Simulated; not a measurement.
# Ir: a test of stability by relaxation and further scans, part 3 of 3

The task, for Ir: disturb the structure and relax it again.

DFT PBEsol, scalar-relativistic, plane waves, PAW.

## Step 7: Zero of the scan

input.yaml

```yaml
crystal:
  lattice:
    - [0.0, -1.9151152069, -1.9151152069]
    - [0.0, 1.9151152069, -1.9151152069]
    - [3.8302304138, 0.0, 0.0]
  atoms:
    - { symbol: Ir, position: [0.5, 0.5, 0.5] }
    - { symbol: Ir, position: [0.0, 0.0, 0.0] }
basis:
  ecutwfc: 420
kpoints:
  mp_grid: { grid: [12, 12, 10] }
hamiltonian:
  xc: pbesol
scf:
  occupations: { method: gaussian, width: 0.15 }
output:
  forces: true
  stress: true
  eigenvalues: true
```

On the command line:

```
dft run input.yaml --threads 2 --pin off --max-ram 5120MiB --backend cpu --events-out ev --progress --plain --runs-dir out
```

The log of the run:

```text
Warning: RAYON_NUM_THREADS=2 ignored (pool sized by the plan → 2); use --threads N
Engine: dft, x86_64-unknown-linux-gnu
Pseudopotentials: kind: paw
Pseudopotential: Ir, paw, valence charge 17, recommended cutoff 420 eV (normal), Ir.paw
Functional definition: PBEsol
  exchange = pbesol_x
  correlation = pbesol_c
Crystal: 2 atoms, lattice volume = 28.096 Å³
Basis set: ecut = 420 eV, 537 PW (Γ), exchange–correlation on 40×40×54 points (8 copies of the dense FFT grid, shifted against one another)
Bands: 21, of which v1, the nominal top of the filled ones, is band 17 counted from 1 (16 counted from 0)
Symmetry: 32 space group operations
Space group: Fm-3m (ITA 225), of the structure as read, at distance tolerance 3.0e-5 Å
k-points: 168 of 1440
Non-local potential: Ir, projectors of the file, l = 0: 3, l = 1: 2, l = 2: 2, l = 3: 1
PAW form: soft (Blöchl's): semilocal exchange-correlation on the pseudo side does not see the compensation charge
PAW frozen core: Ir, regenerated for the run's functional, and the local potential with it (the file was generated under x = pbe(κ = 0.804, μ = 0.2195149727645171), c = pbe(β = 0.06672455060314922))
PAW one-centre angular grid: Ir, 590 points (default); XC on 64 Gauss nodes
Initial density: superposition of atomic densities (neutral atoms: chi_scale 0, normalization atom), corrected by the library's trained network
Initial wavefunctions: pseudopotential atomic-orbital guess
Functional: x = pbesol(κ = 0.804, μ = 0.12345679012345678), c = pbesol(β = 0.046)
SCF iter   1: F=—  HF=-23598.090984 eV  |F-HF|=—  |Δ(HF+E_count)|=         —  Δρ=5.95e-3  dr2=4.43e-3  ethr=1.77e-3  ⟨swp⟩=4.5  Hψ=13142  notcnv=0
preconditioner: auto → none  [metal: Δε(μ)=0.021 eV  Ē_g=8.162 eV  σ=0.150 eV  W_gap=0.08  n_scr=6 (ndim 8)  ℏωp=29.7 eV  f_vac=0.000  D(μ)=1.51/eV (n_scr^D=14)  sad-step TF]
SCF iter   2: F=—  HF=-23598.091776 eV  |F-HF|=—  |Δ(HF+E_count)|=   7.92e-4  Δρ=3.29e-3  dr2=1.30e-3  ethr=1.30e-5  ⟨swp⟩=2.0  Hψ=6124  notcnv=0
SCF iter   3: F=—  HF=-23598.091737 eV  |F-HF|=—  |Δ(HF+E_count)|=   3.91e-5  Δρ=1.41e-4  dr2=2.53e-6  ethr=3.83e-6  ⟨swp⟩=2.0  Hψ=4944  notcnv=0
SCF iter   4: F=—  HF=-23598.091738 eV  |F-HF|=—  |Δ(HF+E_count)|=   8.71e-7  Δρ=2.98e-5  dr2=1.36e-7  ethr=7.43e-9  ⟨swp⟩=2.1  Hψ=6351  notcnv=0
iter 5 did not close the SCF: its close was put off for the readings that it lacked (scf_convergence_deferred on its scf_iter line)
SCF iter   5: F=-23598.091738 eV  HF=-23598.091738 eV  |F-HF|=4.87e-10  |Δ(HF+E_count)|=   3.31e-8  Δρ=6.26e-6  dr2=3.08e-9  ethr=3.99e-10  ⟨swp⟩=2.0  Hψ=5730  notcnv=0
SCF iter   6: F=-23598.091738 eV  HF=-23598.091738 eV  |F-HF|=1.46e-11  |Δ(HF+E_count)|=  2.29e-10  Δρ=5.14e-7  dr2=2.80e-11  ethr=9.04e-12  ⟨swp⟩=2.6  Hψ=11145  notcnv=0
SCF 1 converged in 6 iterations: F = -23598.091738 eV  dr2 = 2.80e-11
SCF converged after 6 iterations
Free energy (F): -23598.091738 eV
Harris-Foulkes:  -23598.091738 eV  (|F-HF|=1.46e-11)
Internal energy: -23598.074822 eV  (E = F + TS)
E sigma→0 (E₀):  -23598.083280 eV
Entropy (-TS):   -0.016916 eV (-8.458 meV/atom)
Fermi energy:    25.876274 eV
--- Per-component energies (eV) ---
  E_band       = -164.331487
  E_kinetic    = 1246.963821
  E_local      = -2115.909807  (includes V_loc(G=0)·N_el)
  E_nonlocal   = 151.592697
  E_hartree    = 810.944030
  E_xc         = -533.364837
  E_vxc        = -599.877070  (∫ρ·V_xc dr)
  E_paw        = -18177.435973  (= ΣΔE_a)
  E_vpaw       = -468.989130  (= ΣTr[D̂ρ^β])
  E_aug_tail   = 0.000101  (compensation charges beyond the density's cutoff)
  E_ewald      = -4981.395424
  E_core_change = 0.530570  (= ΣΔE_core)
  E_smearing   = -0.016916  (= −TS)
  E_closure    = 0.000000  (closes the sum)
  Σ components = -23598.091738   (vs F -23598.091738, Δ=0.00e0)
--- Forces (eV/Å), atoms counted from 1 ---
  atom   1  Ir    -0.00000000    -0.00000000    -0.00000000
  atom   2  Ir     0.00000000    -0.00000000    -0.00000000
  max |Σ_I F_I| component: 1.73e-29 eV/Å
--- Stress (GPa, compression-positive) ---
        0.011399      -0.000000       0.000000
       -0.000000      -0.132851       0.000000
        0.000000       0.000000      -0.132851
  P = ⅓ Tr σ = -0.0848 GPa (-0.848 kbar)
--- Band table (eV; the first three rows and the last of 168) ---
  k-point 0: bands = ["-67.0375", "-66.9467", "-24.2472", "-23.7789", "-23.7789", "-23.4807", "-23.4777", "-23.4777", "14.6255", "17.8528", "18.4353", "21.9353", "21.9353", "21.9360", "24.6805", "24.6837", "26.7890", "27.3955", "27.3955", "27.5154", "36.4714"]
  k-point 1: bands = ["-67.0353", "-66.9489", "-24.2298", "-23.7717", "-23.7717", "-23.5009", "-23.4852", "-23.4852", "14.7767", "17.9183", "18.5009", "21.8181", "22.0199", "22.0199", "24.5444", "24.7283", "26.7287", "26.8875", "27.1420", "27.1420", "37.2969"]
  k-point 2: bands = ["-67.0288", "-66.9554", "-24.1789", "-23.7506", "-23.7506", "-23.5591", "-23.5069", "-23.5069", "15.2192", "18.0855", "18.6948", "21.4906", "22.2724", "22.2724", "24.1648", "24.8594", "25.5061", "26.4920", "26.4920", "26.5569", "38.8368"]
  k-point 167: bands = ["-66.9466", "-66.9466", "-24.0148", "-24.0148", "-24.0148", "-24.0148", "-23.7899", "-23.7899", "19.5265", "19.5265", "20.9302", "20.9302", "20.9302", "20.9302", "24.0390", "24.0390", "27.4022", "27.4022", "34.0454", "34.0454", "34.9303"]
```

Run time: 2.5 s. Hardware: 2 threads of Intel Xeon Platinum 8488C (Sapphire Rapids), shared host; peak memory 0.39 GiB.

The cell is repeated 2 times, 2 atoms in all. The reference gives a free energy of -23598.0917 eV, pressure -0.08 GPa, largest force 0.000 eV/Å and gap on the mesh none (metal).

## Step 8: Breaking the symmetry

All atoms moved at random, sigma 0.05 Å a component. Displacements in the unstrained cell, with the mean shift removed:

```
atom  ux (Å)  uy (Å)  uz (Å)
 Ir1   0.006   0.011   0.000
 Ir2  -0.006  -0.011   0.000
```

## Step 9: The disturbed cell, one point

input.yaml, as its differences from that of step 7:

```diff
@@ -6,4 +6,4 @@
   atoms:
-    - { symbol: Ir, position: [0.5, 0.5, 0.5] }
-    - { symbol: Ir, position: [0.0, 0.0, 0.0] }
+    - { symbol: Ir, position: [0.497278303, 0.5028332228, 0.501474435] }
+    - { symbol: Ir, position: [0.002721697, -0.0028332228, -0.001474435] }
 basis:
```

On the command line:

```
dft run input.yaml --threads 2 --pin off --max-ram 5120MiB --backend cpu --events-out ev --progress --plain --runs-dir out
```

The log of the run, cut to the lines that bear on the results:

```text
Warning: RAYON_NUM_THREADS=2 ignored (pool sized by the plan → 2); use --threads N
[...]
[... 3 set-up lines as earlier in the session ...]
[...]
Crystal: 2 atoms, lattice volume = 28.096 Å³
Basis set: ecut = 420 eV, 537 PW (Γ), exchange–correlation on 40×40×54 points (8 copies of the dense FFT grid, shifted against one another)
[...]
Entropy (-TS):   -0.016865 eV (-8.433 meV/atom)
Fermi energy:    25.876420 eV
[...]
--- Forces (eV/Å), atoms counted from 1 ---
  atom   1  Ir    -0.15610017    -0.16069361     0.00325482
  atom   2  Ir     0.15610017     0.16069361    -0.00325482
[...]
--- Stress (GPa, compression-positive) ---
        0.110674       0.086233      -0.001730
        0.086233      -0.012569       0.000679
       -0.001730       0.000679      -0.153044
  P = ⅓ Tr σ = -0.0183 GPa (-0.183 kbar)
--- Band table (eV; the first three rows and the last of 724) ---
[... band rows left out ...]
[...]
```

Wall time 11 s (2 threads of Intel Xeon Platinum 8488C (Sapphire Rapids), shared host); peak memory 0.62 GiB.

## Step 10: Changing settings: xc lda

input.yaml, as its differences from that of step 9:

```diff
@@ -13,3 +13,3 @@
 hamiltonian:
-  xc: pbesol
+  xc: lda
 scf:
@@ -18,3 +18,3 @@
   forces: true
+  eigenvalues: true
   stress: true
-  eigenvalues: true
```

On the command line:

```
dft run input.yaml --threads 2 --pin off --max-ram 5120MiB --backend cpu --events-out ev --progress --plain --runs-dir out
```

The log of the run, cut to the lines that bear on the results:

```text
Warning: RAYON_NUM_THREADS=2 ignored (pool sized by the plan → 2); use --threads N
[...]
[... 2 set-up lines as earlier in the session ...]
Functional definition: SPW92
[...]
Crystal: 2 atoms, lattice volume = 28.096 Å³
Basis set: ecut = 420 eV, 537 PW (Γ)
Bands: 21, of which v1, the nominal top of the filled ones, is band 17 counted from 1 (16 counted from 0)
[... 1 set-up line as earlier in the session ...]
[...]
Entropy (-TS):   -0.016819 eV (-8.409 meV/atom)
Fermi energy:    25.687563 eV
[...]
--- Forces (eV/Å), atoms counted from 1 ---
  atom   1  Ir    -0.14839382    -0.15407181     0.00312081
  atom   2  Ir     0.14839382     0.15407181    -0.00312081
[...]
--- Stress (GPa, compression-positive) ---
       -5.760627       0.085382      -0.001713
        0.085382      -5.945205       0.000662
       -0.001713       0.000662      -6.078124
  P = ⅓ Tr σ = -5.9280 GPa (-59.280 kbar)
--- Band table (eV; the first three rows and the last of 724) ---
[... band rows left out ...]
[...]
```

It took 11 s on 2 threads of Intel Xeon Platinum 8488C (Sapphire Rapids), shared host; peak memory 0.61 GiB.

```
    run     ending   energy change  pressure (GPa)  gap (eV)  force (eV/Å)  cycles  time
 step 9  converged               -             0.0      0.00          0.22       6  11 s
variant  converged  not comparable            -5.9      0.00          0.21       6  11 s
```

After a change of functional the difference of the totals has no physical meaning; the pressure goes from 0.0 to -5.9 GPa. At this fixed cell a lower pressure means that this functional prefers a smaller volume than the reference.

## Step 11: Relaxation of the disturbed structure

input.yaml, as its differences from that of step 9:

```diff
@@ -20 +20,6 @@
   eigenvalues: true
+relax:
+  adjacent_minimum: "off"
+  f_tol: 0.01
+  max_steps: 80
+  cell: { stress_tol: 0.1 }
```

On the command line:

```
dft run input.yaml --threads 2 --pin off --max-ram 5120MiB --backend cpu --events-out ev --progress --plain --runs-dir out
```

The log of the run, cut to the lines that bear on the results:

```text
Warning: RAYON_NUM_THREADS=2 ignored (pool sized by the plan → 2); use --threads N
[...]
[... 3 set-up lines as earlier in the session ...]
[...]
Crystal: 2 atoms, lattice volume = 28.096 Å³
Basis set: ecut = 420 eV, 537 PW (Γ), exchange–correlation on 40×40×54 points (8 copies of the dense FFT grid, shifted against one another)
[...]
  cell:  # Å, volume = 28.0898 Å³
    - [-1.5883504788955112e-5, -1.914743637797589, -1.9147371394905879]
    - [1.655061886512126e-5, 1.914743678182735, -1.9147371798757338]
    - [3.830882754971253, 3.243412365407637e-5, -6.671140761661478e-7]
  atoms:
    - { symbol: Ir, position: [0.5000000745414591, 0.49999992077064326, 0.4999999563712992] }
    - { symbol: Ir, position: [-7.454145910317161e-8, 7.92293568230444e-8, 4.3628700762250445e-8] }
```

It took 54 s on 2 threads of Intel Xeon Platinum 8488C (Sapphire Rapids), shared host; peak memory 0.68 GiB.

Step by step:

| step | E - E(step 1) (eV/cell) | largest force component (eV/Å) | pressure (GPa) | volume (Å³) |
| --- | --- | --- | --- | --- |
| 1 | 0.0000 | 0.1607 | -0.02 | 28.10 |
| 2 | -0.0021 | 0.0768 | 0.24 | 28.07 |
| 3 | -0.0026 | 0.0003 | -0.19 | 28.10 |
| 4 | -0.0026 | 0.0000 | 0.00 | 28.09 |
| 5 | -0.0026 | 0.0000 | 0.00 | 28.09 |

Step 1 is the start. Step 5 repeats the geometry before it on a plane-wave basis chosen anew for that cell, so its energy need not be comparable with the rows above.

Lengths and angles in the start's conventional setting:

|  | before | after | change |
| --- | --- | --- | --- |
| a (Å) | 3.830 | 3.829 | 0.0 % |
| b (Å) | 3.830 | 3.829 | 0.0 % |
| c (Å) | 3.830 | 3.831 | 0.0 % |
| volume (Å³/atom) | 14.05 | 14.04 | 0.0 % |
| shortest distance (Å) | 2.685 | 2.708 | +0.8 % |
| space group (0.01 Å) | C2/m | Fm-3m | changed |

## Step 12: Summary of results

What follows sums up all 3 parts. Changes of volume or cell count from the first structure of part 1.

```
                                                                           quantity                                              value
                  cost of the disturbance (test of stability by relaxation, step 3)                                    1708.7 meV/atom
end of the relaxation, from the reference (test of stability by relaxation, step 3)                                      -0.0 meV/atom
                        final space group (test of stability by relaxation, step 3)          Fm-3m (tolerance 0.05 Å; reference Fm-3m)
                            volume change (test of stability by relaxation, step 3)                                            +0.10 %
                    cost of the disturbance (symmetry broken, then relaxed, step 8)                                       1.3 meV/atom
  end of the relaxation, from the reference (symmetry broken, then relaxed, step 8)                                      -0.0 meV/atom
                          final space group (symmetry broken, then relaxed, step 8)          Fm-3m (tolerance 0.05 Å; reference Fm-3m)
                              volume change (symmetry broken, then relaxed, step 8)                                            -0.02 %
                                        step 6, run with xc r2scan (against step 5)   converged; the pressure goes from 0.0 to 4.2 GPa
                                          step 10, run with xc lda (against step 9)  converged; the pressure goes from 0.0 to -5.9 GPa
```

Test of stability by relaxation, step 3: it comes back to the reference (within 1.5 meV/atom), so the structure resists this disturbance. Symmetry broken, then relaxed, step 8: it comes back to the reference (within 1.5 meV/atom), so the structure resists this disturbance. Spin-orbit coupling is left out for Ir. A measured lattice constant a of Ir is 3.837 Å (powder; “Phase stability and electronic structure of iridium metal at the megabar range”, 2019, pmc:6586894); the calculated 3.831 Å misses it by -0.1 %. 2 values of this kind are on record in papers (3.837 to 3.838 Å); this one was drawn at random among those near their median, those with a stated uncertainty first. That is the cell relaxed with PBEsol. The calculation is for a static lattice.
